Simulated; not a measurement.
# CH7PSSn: one molecule under many settings

How do the results and run time of CH7PSSn respond when the settings are drawn wide?

Method: the settings change from run to run; program: unnamed code, Gaussian basis.

## Step 1: The geometry

The geometry comes from an earlier relaxation with PBE0-D4 in a triple-zeta def2 set; it is a stationary point, not always the lowest conformer. Sn takes a core potential in def2 sets; no spin-orbit term is included.

SMILES `PS[CH2][SnH3]`, 11 atoms, charge 0, spin multiplicity 1.

Atoms are counted from 1 here; the program's logs count them from 0.

Bond lengths: P1–S2 2.107 Å, P1–H5 1.420 Å, P1–H6 1.419 Å, S2–C3 1.814 Å, C3–Sn4 2.157 Å, C3–H7 1.090 Å, C3–H8 1.092 Å, Sn4–H9 1.707 Å, Sn4–H10 1.706 Å, Sn4–H11 1.711 Å. Angles: S2–P1–H5 99.1°, S2–P1–H6 97.3°, H5–P1–H6 93.5°, P1–S2–C3 100.0°, S2–C3–Sn4 113.2°, S2–C3–H7 110.4°, S2–C3–H8 105.2°, Sn4–C3–H7 111.7°, Sn4–C3–H8 108.4°, H7–C3–H8 107.7°, C3–Sn4–H9 108.0°, C3–Sn4–H10 108.7°, C3–Sn4–H11 110.7°, H9–Sn4–H10 109.7°, H9–Sn4–H11 109.8°, H10–Sn4–H11 109.9°.

## Step 2: SVWN5/ANO-RCC-VTZP

This run has unrestricted orbitals, a grid of angular degree 47.

File in.yaml:

```yaml
crystal:
  periodic: [false, false, false]
  atoms:
    - {symbol: P, position_ang: [-1.815821, 1.240709, 0.360274]}
    - {symbol: S, position_ang: [0.191227, 1.357680, 0.989182]}
    - {symbol: C, position_ang: [0.643422, -0.398402, 0.932148]}
    - {symbol: Sn, position_ang: [0.866545, -1.153437, -1.075716]}
    - {symbol: H, position_ang: [-1.792216, 2.235056, -0.652889]}
    - {symbol: H, position_ang: [-2.360501, 2.119894, 1.331960]}
    - {symbol: H, position_ang: [-0.066563, -0.991652, 1.508323]}
    - {symbol: H, position_ang: [1.611470, -0.460326, 1.433716]}
    - {symbol: H, position_ang: [2.304398, -0.504048, -1.726691]}
    - {symbol: H, position_ang: [-0.468209, -0.640200, -2.005160]}
    - {symbol: H, position_ang: [0.951550, -2.862275, -1.074646]}
basis:
  gaussian: {orbitals: ANO-RCC-VTZP, final_grid: {core_spheres: 20, valence_spheres: 16, degree: 47}}
magnetization: {spin_polarized: true, initial_magnetization: 0}
hamiltonian: {xc: {name: SVWN5}}
output: {forces: true}
```

Launch:

```console
$ dft run in.yaml --threads 4 --pin off --events-out ev --progress --plain --max-ram 10444MiB
```

Log, shortened:

```text
Functional definition: SVWN5
  name "SVWN5"
  cite "Dirac, Proc. Camb. Phil. Soc. 26, 376 (1930) doi:10.1017/S0305004100016108"
  cite "Slater, Phys. Rev. 81, 385 (1951) doi:10.1103/PhysRev.81.385"
  cite "Vosko, Wilk & Nusair, Can. J. Phys. 58, 1200 (1980) doi:10.1139/p80-159"
[...]
1939 factors; their error is unknown
[...]
mean field -189153.15179346 eV, -6951.2501157983 hartree, gradient 1.5e-5 eV, S^2 0.000000; 0 other end points of the search recorded, 0 dependent functions left out
[...]
reference -189153.15187935 eV, -6951.2501189548 hartree; 47, 47 occupied and 217, 217 virtual orbitals, 1939 factors
Total energy: -189153.15187935 eV, -6951.2501189548 hartree
Relativity: scalar
Atom 0 at    -1.815821     1.240709     0.360274 Å, force     0.116734    -0.488774    -0.038396 eV/Å
Atom 1 at     0.191227     1.357680     0.989182 Å, force     0.055868    -0.086161    -0.013290 eV/Å
Atom 2 at     0.643422    -0.398402     0.932148 Å, force    -0.115312     0.257654    -0.384431 eV/Å
Atom 3 at     0.866545    -1.153437    -1.075716 Å, force    -0.014678     0.051154     0.169658 eV/Å
Atom 4 at    -1.792216     2.235056    -0.652889 Å, force     0.011604     0.208491    -0.148408 eV/Å
Atom 5 at    -2.360501     2.119894     1.331960 Å, force    -0.066224     0.186821     0.156087 eV/Å
Atom 6 at    -0.066563    -0.991652     1.508323 Å, force    -0.205251    -0.163269     0.120300 eV/Å
Atom 7 at     1.611470    -0.460326     1.433716 Å, force     0.253298    -0.004027     0.100112 eV/Å
Atom 8 at     2.304398    -0.504048    -1.726691 Å, force    -0.003732     0.016686     0.011789 eV/Å
Atom 9 at    -0.468209    -0.640200    -2.005160 Å, force    -0.027905     0.029112     0.027903 eV/Å
Atom 10 at     0.951550    -2.862275    -1.074646 Å, force    -0.004403    -0.007688    -0.001324 eV/Å
Dipole moment:    -0.041374    -0.103065     0.058636 e Å
```

Run time: 13 s. Hardware: 4 threads of Arm Neoverse V1, shared host; peak memory 0.78 GiB.

Largest force 0.504 eV/Å, dipole 0.60 D, ⟨S²⟩ 0.000.

## Step 3: r2SCAN0/def2-SVPD

This run has unrestricted orbitals, finite nuclei, high accuracy, the search for lower states set to full.

in.yaml, as its differences from that of step 2:

```diff
@@ -15,5 +15,7 @@
 basis:
-  gaussian: {orbitals: ANO-RCC-VTZP, final_grid: {core_spheres: 20, valence_spheres: 16, degree: 47}}
+  gaussian: {orbitals: def2-SVPD, nuclear_model: gaussian}
 magnetization: {spin_polarized: true, initial_magnetization: 0}
-hamiltonian: {xc: {name: SVWN5}}
+hamiltonian: {xc: {name: r2SCAN0}}
+accuracy: high
+scf: {lower_state_search: full}
 output: {forces: true}
```

The command is unchanged.

Log, shortened:

```text
Functional definition: r2SCAN0
  name "r2SCAN0"
  cite "Bursch, Neugebauer, Ehlert & Grimme, J. Chem. Phys. 156, 134105 (2022) doi:10.1063/5.0086040"
  cite "Furness, Kaplan, Ning, Perdew & Sun, J. Phys. Chem. Lett. 11, 8208 (2020) doi:10.1021/acs.jpclett.0c02405"
  cite "Furness, Kaplan, Ning, Perdew & Sun, J. Phys. Chem. Lett. 11, 9248 (2020) doi:10.1021/acs.jpclett.0c03077"
  parent r2scan
[...]
3362 factors; integrals over basis functions are off by at most 3.8e-9 eV
[...]
mean field -27097.88828508 eV, -995.8290268682 hartree, gradient 2.1e-8 eV, S^2 0.000000; 0 other end points of the search recorded, 0 dependent functions left out
[...]
reference -27097.88829402 eV, -995.8290271969 hartree; 33, 33 occupied and 126, 126 virtual orbitals, 3362 factors
Total energy: -27097.88829402 eV, -995.8290271969 hartree
[...]
Atom 1 at     0.191227     1.357680     0.989182 Å, force     0.230505     0.130637     0.081573 eV/Å
Atom 2 at     0.643422    -0.398402     0.932148 Å, force     0.027767    -0.025571    -0.112654 eV/Å
Atom 3 at     0.866545    -1.153437    -1.075716 Å, force     0.017253    -0.036074    -0.127090 eV/Å
Atom 4 at    -1.792216     2.235056    -0.652889 Å, force     0.004139     0.014556    -0.038477 eV/Å
Atom 5 at    -2.360501     2.119894     1.331960 Å, force    -0.026559     0.007736     0.032845 eV/Å
Atom 6 at    -0.066563    -0.991652     1.508323 Å, force    -0.086559    -0.074350     0.109145 eV/Å
Atom 7 at     1.611470    -0.460326     1.433716 Å, force     0.100608    -0.014795     0.080579 eV/Å
Atom 8 at     2.304398    -0.504048    -1.726691 Å, force    -0.036148    -0.013329     0.019116 eV/Å
Atom 9 at    -0.468209    -0.640200    -2.005160 Å, force     0.031946    -0.012113     0.023082 eV/Å
Atom 10 at     0.951550    -2.862275    -1.074646 Å, force    -0.002915     0.040210     0.005352 eV/Å
Dipole moment:    -0.054980    -0.111750     0.049303 e Å
```

Run time: 33 s. Hardware: 4 threads of Arm Neoverse V1, shared host; peak memory 1.5 GiB.

Largest force 0.277 eV/Å, dipole 0.64 D, ⟨S²⟩ 0.000.

## Step 4: BHLYP/def2-mTZVPP

Options: atoms shaken by 0.15 Å, a grid of angular degree 11, D4 dispersion, the search for lower states set to full.

File in.yaml:

```yaml
crystal:
  periodic: [false, false, false]
  atoms:
    - {symbol: P, position_ang: [-1.788714, 1.260363, 0.385288]}
    - {symbol: S, position_ang: [0.076681, 1.451983, 0.851951]}
    - {symbol: C, position_ang: [0.445128, -0.431098, 0.858150]}
    - {symbol: Sn, position_ang: [0.722964, -1.013572, -1.056299]}
    - {symbol: H, position_ang: [-1.774316, 2.168357, -0.895529]}
    - {symbol: H, position_ang: [-2.192736, 2.016502, 1.335944]}
    - {symbol: H, position_ang: [-0.067322, -0.740981, 1.069827]}
    - {symbol: H, position_ang: [1.349230, -0.301394, 1.573065]}
    - {symbol: H, position_ang: [2.550333, -0.485579, -1.477108]}
    - {symbol: H, position_ang: [-0.286221, -0.842608, -1.982450]}
    - {symbol: H, position_ang: [0.760867, -3.187545, -1.158201]}
basis:
  gaussian: {orbitals: def2-mTZVPP, final_grid: {core_spheres: 5, valence_spheres: 4, degree: 11}}
hamiltonian: {xc: {name: BHLYP}, dispersion: d4}
scf: {lower_state_search: full}
```

Launched as before.

Log:

```text
Functional definition: BHLYP
  name "BHLYP"
  cite "Becke, J. Chem. Phys. 98, 1372 (1993) doi:10.1063/1.464304"
  cite "Becke, Phys. Rev. A 38, 3098 (1988) doi:10.1103/PhysRevA.38.3098"
  cite "Lee, Yang & Parr, Phys. Rev. B 37, 785 (1988) doi:10.1103/PhysRevB.37.785"
  parameter a = 0.5
  exchange = (1 - a)*b88_x + a*exact_x
  correlation = lyp_c
1639 factors; their error is unknown
mean field evaluation 1: about -27083.0467 eV, gradient 5.3e1 eV
mean field evaluation 2: about -27081.4050 eV, gradient 5.5e1 eV
mean field evaluation 4: about -27089.4554 eV, gradient 2.1e0 eV
mean field evaluation 8: about -27089.4770 eV, gradient 5.0e-2 eV
mean field evaluation 16: about -27089.8663 eV, gradient 7.5e-5 eV
mean field -27089.86625812 eV, -995.5342228152 hartree, gradient 7.5e-5 eV, S^2 0.000000; 0 other end points of the search recorded, 0 dependent functions left out
reference -27089.86645298 eV, -995.5342299759 hartree; 33, 33 occupied and 111, 111 virtual orbitals, 1639 factors
Total energy: -27090.33287806 eV, -995.5513707814 hartree
```

Run time: 1.1 s. Hardware: 4 threads of Arm Neoverse V1, shared host.

## Step 5: wB97X/def2-SVPD

File in.yaml:

```yaml
crystal:
  periodic: [false, false, false]
  atoms:
    - {symbol: P, position_ang: [-1.815821, 1.240709, 0.360274]}
    - {symbol: S, position_ang: [0.191227, 1.357680, 0.989182]}
    - {symbol: C, position_ang: [0.643422, -0.398402, 0.932148]}
    - {symbol: Sn, position_ang: [0.866545, -1.153437, -1.075716]}
    - {symbol: H, position_ang: [-1.792216, 2.235056, -0.652889]}
    - {symbol: H, position_ang: [-2.360501, 2.119894, 1.331960]}
    - {symbol: H, position_ang: [-0.066563, -0.991652, 1.508323]}
    - {symbol: H, position_ang: [1.611470, -0.460326, 1.433716]}
    - {symbol: H, position_ang: [2.304398, -0.504048, -1.726691]}
    - {symbol: H, position_ang: [-0.468209, -0.640200, -2.005160]}
    - {symbol: H, position_ang: [0.951550, -2.862275, -1.074646]}
basis:
  gaussian: {orbitals: def2-SVPD}
hamiltonian: {xc: {name: wB97X}}
output: {forces: true}
```

The command is unchanged.

Log, shortened:

```text
Functional definition: wB97X
  name "wB97X"
  cite "Chai & Head-Gordon, J. Chem. Phys. 128, 084106 (2008) doi:10.1063/1.2834918"
  cite "Becke, J. Chem. Phys. 107, 8554 (1997) doi:10.1063/1.475007"
[...]
  # The coefficients of nought are those of the uniform gas.
[...]
      + exact_x_lr(omega)
[...]
      + integral(e_c_pw_opposite_spin*poly(b97_u_opposite, 1, cos1, cos2, cos3, cos4))
1645 factors; integrals over basis functions are off by at most 1.0e-3 eV
592 factors; integrals over basis functions are off by at most 1.2e-5 eV
[...]
mean field -27099.69213939 eV, -995.8953172915 hartree, gradient 3.8e-5 eV, S^2 0.000000; 0 other end points of the search recorded, 0 dependent functions left out
[...]
reference -27099.69208877 eV, -995.8953154313 hartree; 33, 33 occupied and 126, 126 virtual orbitals, 1645 factors
Total energy: -27099.69208877 eV, -995.8953154313 hartree
[...]
Atom 1 at     0.191227     1.357680     0.989182 Å, force     0.189465     0.135210     0.079861 eV/Å
Atom 2 at     0.643422    -0.398402     0.932148 Å, force     0.025130     0.055284    -0.276004 eV/Å
Atom 3 at     0.866545    -1.153437    -1.075716 Å, force     0.026615    -0.042057    -0.064224 eV/Å
Atom 4 at    -1.792216     2.235056    -0.652889 Å, force     0.010186     0.016413    -0.070060 eV/Å
Atom 5 at    -2.360501     2.119894     1.331960 Å, force    -0.048196     0.006034     0.058935 eV/Å
Atom 6 at    -0.066563    -0.991652     1.508323 Å, force    -0.168865    -0.148664     0.200389 eV/Å
Atom 7 at     1.611470    -0.460326     1.433716 Å, force     0.212598    -0.038334     0.161181 eV/Å
Atom 8 at     2.304398    -0.504048    -1.726691 Å, force     0.035044     0.015775    -0.016407 eV/Å
Atom 9 at    -0.468209    -0.640200    -2.005160 Å, force    -0.041368     0.015014    -0.029597 eV/Å
Atom 10 at     0.951550    -2.862275    -1.074646 Å, force     0.000787    -0.025884     0.009085 eV/Å
Dipole moment:    -0.057563    -0.113318     0.041995 e Å
```

It took 8 s on 4 threads of Arm Neoverse V1, shared host; peak memory 0.64 GiB.

Largest force 0.301 eV/Å, dipole 0.64 D.

## Step 6: r2SCAN/def2-TZVPD

Options: rVV10 dispersion.

in.yaml, as its differences from that of step 5:

```diff
@@ -15,4 +15,3 @@
 basis:
-  gaussian: {orbitals: def2-SVPD}
-hamiltonian: {xc: {name: wB97X}}
-output: {forces: true}
+  gaussian: {orbitals: def2-TZVPD}
+hamiltonian: {xc: {name: r2SCAN}, dispersion: rvv10}
```

Same command.

Log, shortened:

```text
Functional definition: r2SCAN+rVV10
  name "r2SCAN+rVV10"
  cite "Furness, Kaplan, Ning, Perdew & Sun, J. Phys. Chem. Lett. 11, 8208 (2020) doi:10.1021/acs.jpclett.0c02405"
  cite "Furness, Kaplan, Ning, Perdew & Sun, J. Phys. Chem. Lett. 11, 9248 (2020) doi:10.1021/acs.jpclett.0c03077"
  cite "Vydrov & Van Voorhis, J. Chem. Phys. 133, 244103 (2010) doi:10.1063/1.3521275"
  cite "Sabatini, Gorni & de Gironcoli, Phys. Rev. B 87, 041108(R) (2013) doi:10.1103/PhysRevB.87.041108"
  cite "Ning et al., Phys. Rev. B 106, 075422 (2022) doi:10.1103/PhysRevB.106.075422"
  parent "r2scan"
[...]
1503 factors; their error is unknown
[...]
mean field -27104.50327250 eV, -996.0721231723 hartree, gradient 1.8e-5 eV, S^2 0.000000; 0 other end points of the search recorded, 0 dependent functions left out
reference -27104.50329661 eV, -996.0721240582 hartree; 33, 33 occupied and 212, 212 virtual orbitals, 1503 factors
Total energy: -27104.50329661 eV, -996.0721240582 hartree
```

It took 8.5 s on 4 threads of Arm Neoverse V1, shared host.

(Continued in part 2 of 2.)
